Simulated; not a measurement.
# SbPb: convergence with n extra bands

Input of the first run (n extra bands 1); the others differ in this setting and in those tied to it:

The input input.yaml:

```yaml
crystal:
  lattice:
    - [0.0, 3.16124331, 3.16124331]
    - [3.16124331, 0.0, 3.16124331]
    - [3.16124331, 3.16124331, 0.0]
  atoms:
    - { symbol: Pb, position: [0.008805, -0.007297, -0.007201] }
    - { symbol: Sb, position: [0.488934, 0.559159, 0.486294] }
kpoints:
  mp_grid: { grid: [4, 4, 4] }
scf:
  occupations: { method: fermi_dirac, width: 0.05 }
  n_extra_bands: 1
hamiltonian:
  xc: pbe
  pseudopotentials: { kind: all_electron, lapw: { basis_error: 0.001 } }
output:
  forces: true
  stress: true
  eigenvalues: true
```

Potentials or basis: all-electron LAPW, scalar-relativistic.

The run is started by

```sh
$ dft run input.yaml --threads 1 --pin off --max-ram 3072MiB --backend cpu --events-out ev --progress --plain --runs-dir out
```

The cell isn't the ideal one: atoms moved at random, drawn with an rms of 0.15 Å.

The cell comes from a database or a generator and needn't be the stable form of this composition.

Hardware: 1 thread of Arm Neoverse V2, with other jobs on the host.

| n extra bands | energy less the tightest run, at zero smearing (meV/atom) | SCF cycles | CPU time (s) | peak memory (GiB) |
| --- | --- | --- | --- | --- |
| 1 | 0.01 | 8 | 18 | 0.32 |
| 2 | 0.01 | 8 | 18 | 0.32 |
| 4 | 0.01 | 8 | 19 | 0.32 |
| 8 | 0.01 | 8 | 21 | 0.33 |
| 16 | 0.00 | 8 | 25 | 0.34 |
| 32 | 0.00 | 8 | 36 | 0.39 |

Against the tightest run, the energy stays within 1 meV/atom from 1 on. The tightest run that finished is the yardstick and may itself not be fully converged.

Caveat, for the tightest run too: the k mesh is coarse (spacing up to 0.43 Å⁻¹), so the values aren't converged; the k mesh is thin for a metal, which can move the energy by tens of meV per atom. The run has no spin-orbit coupling, so splittings on Pb, Sb are missing.
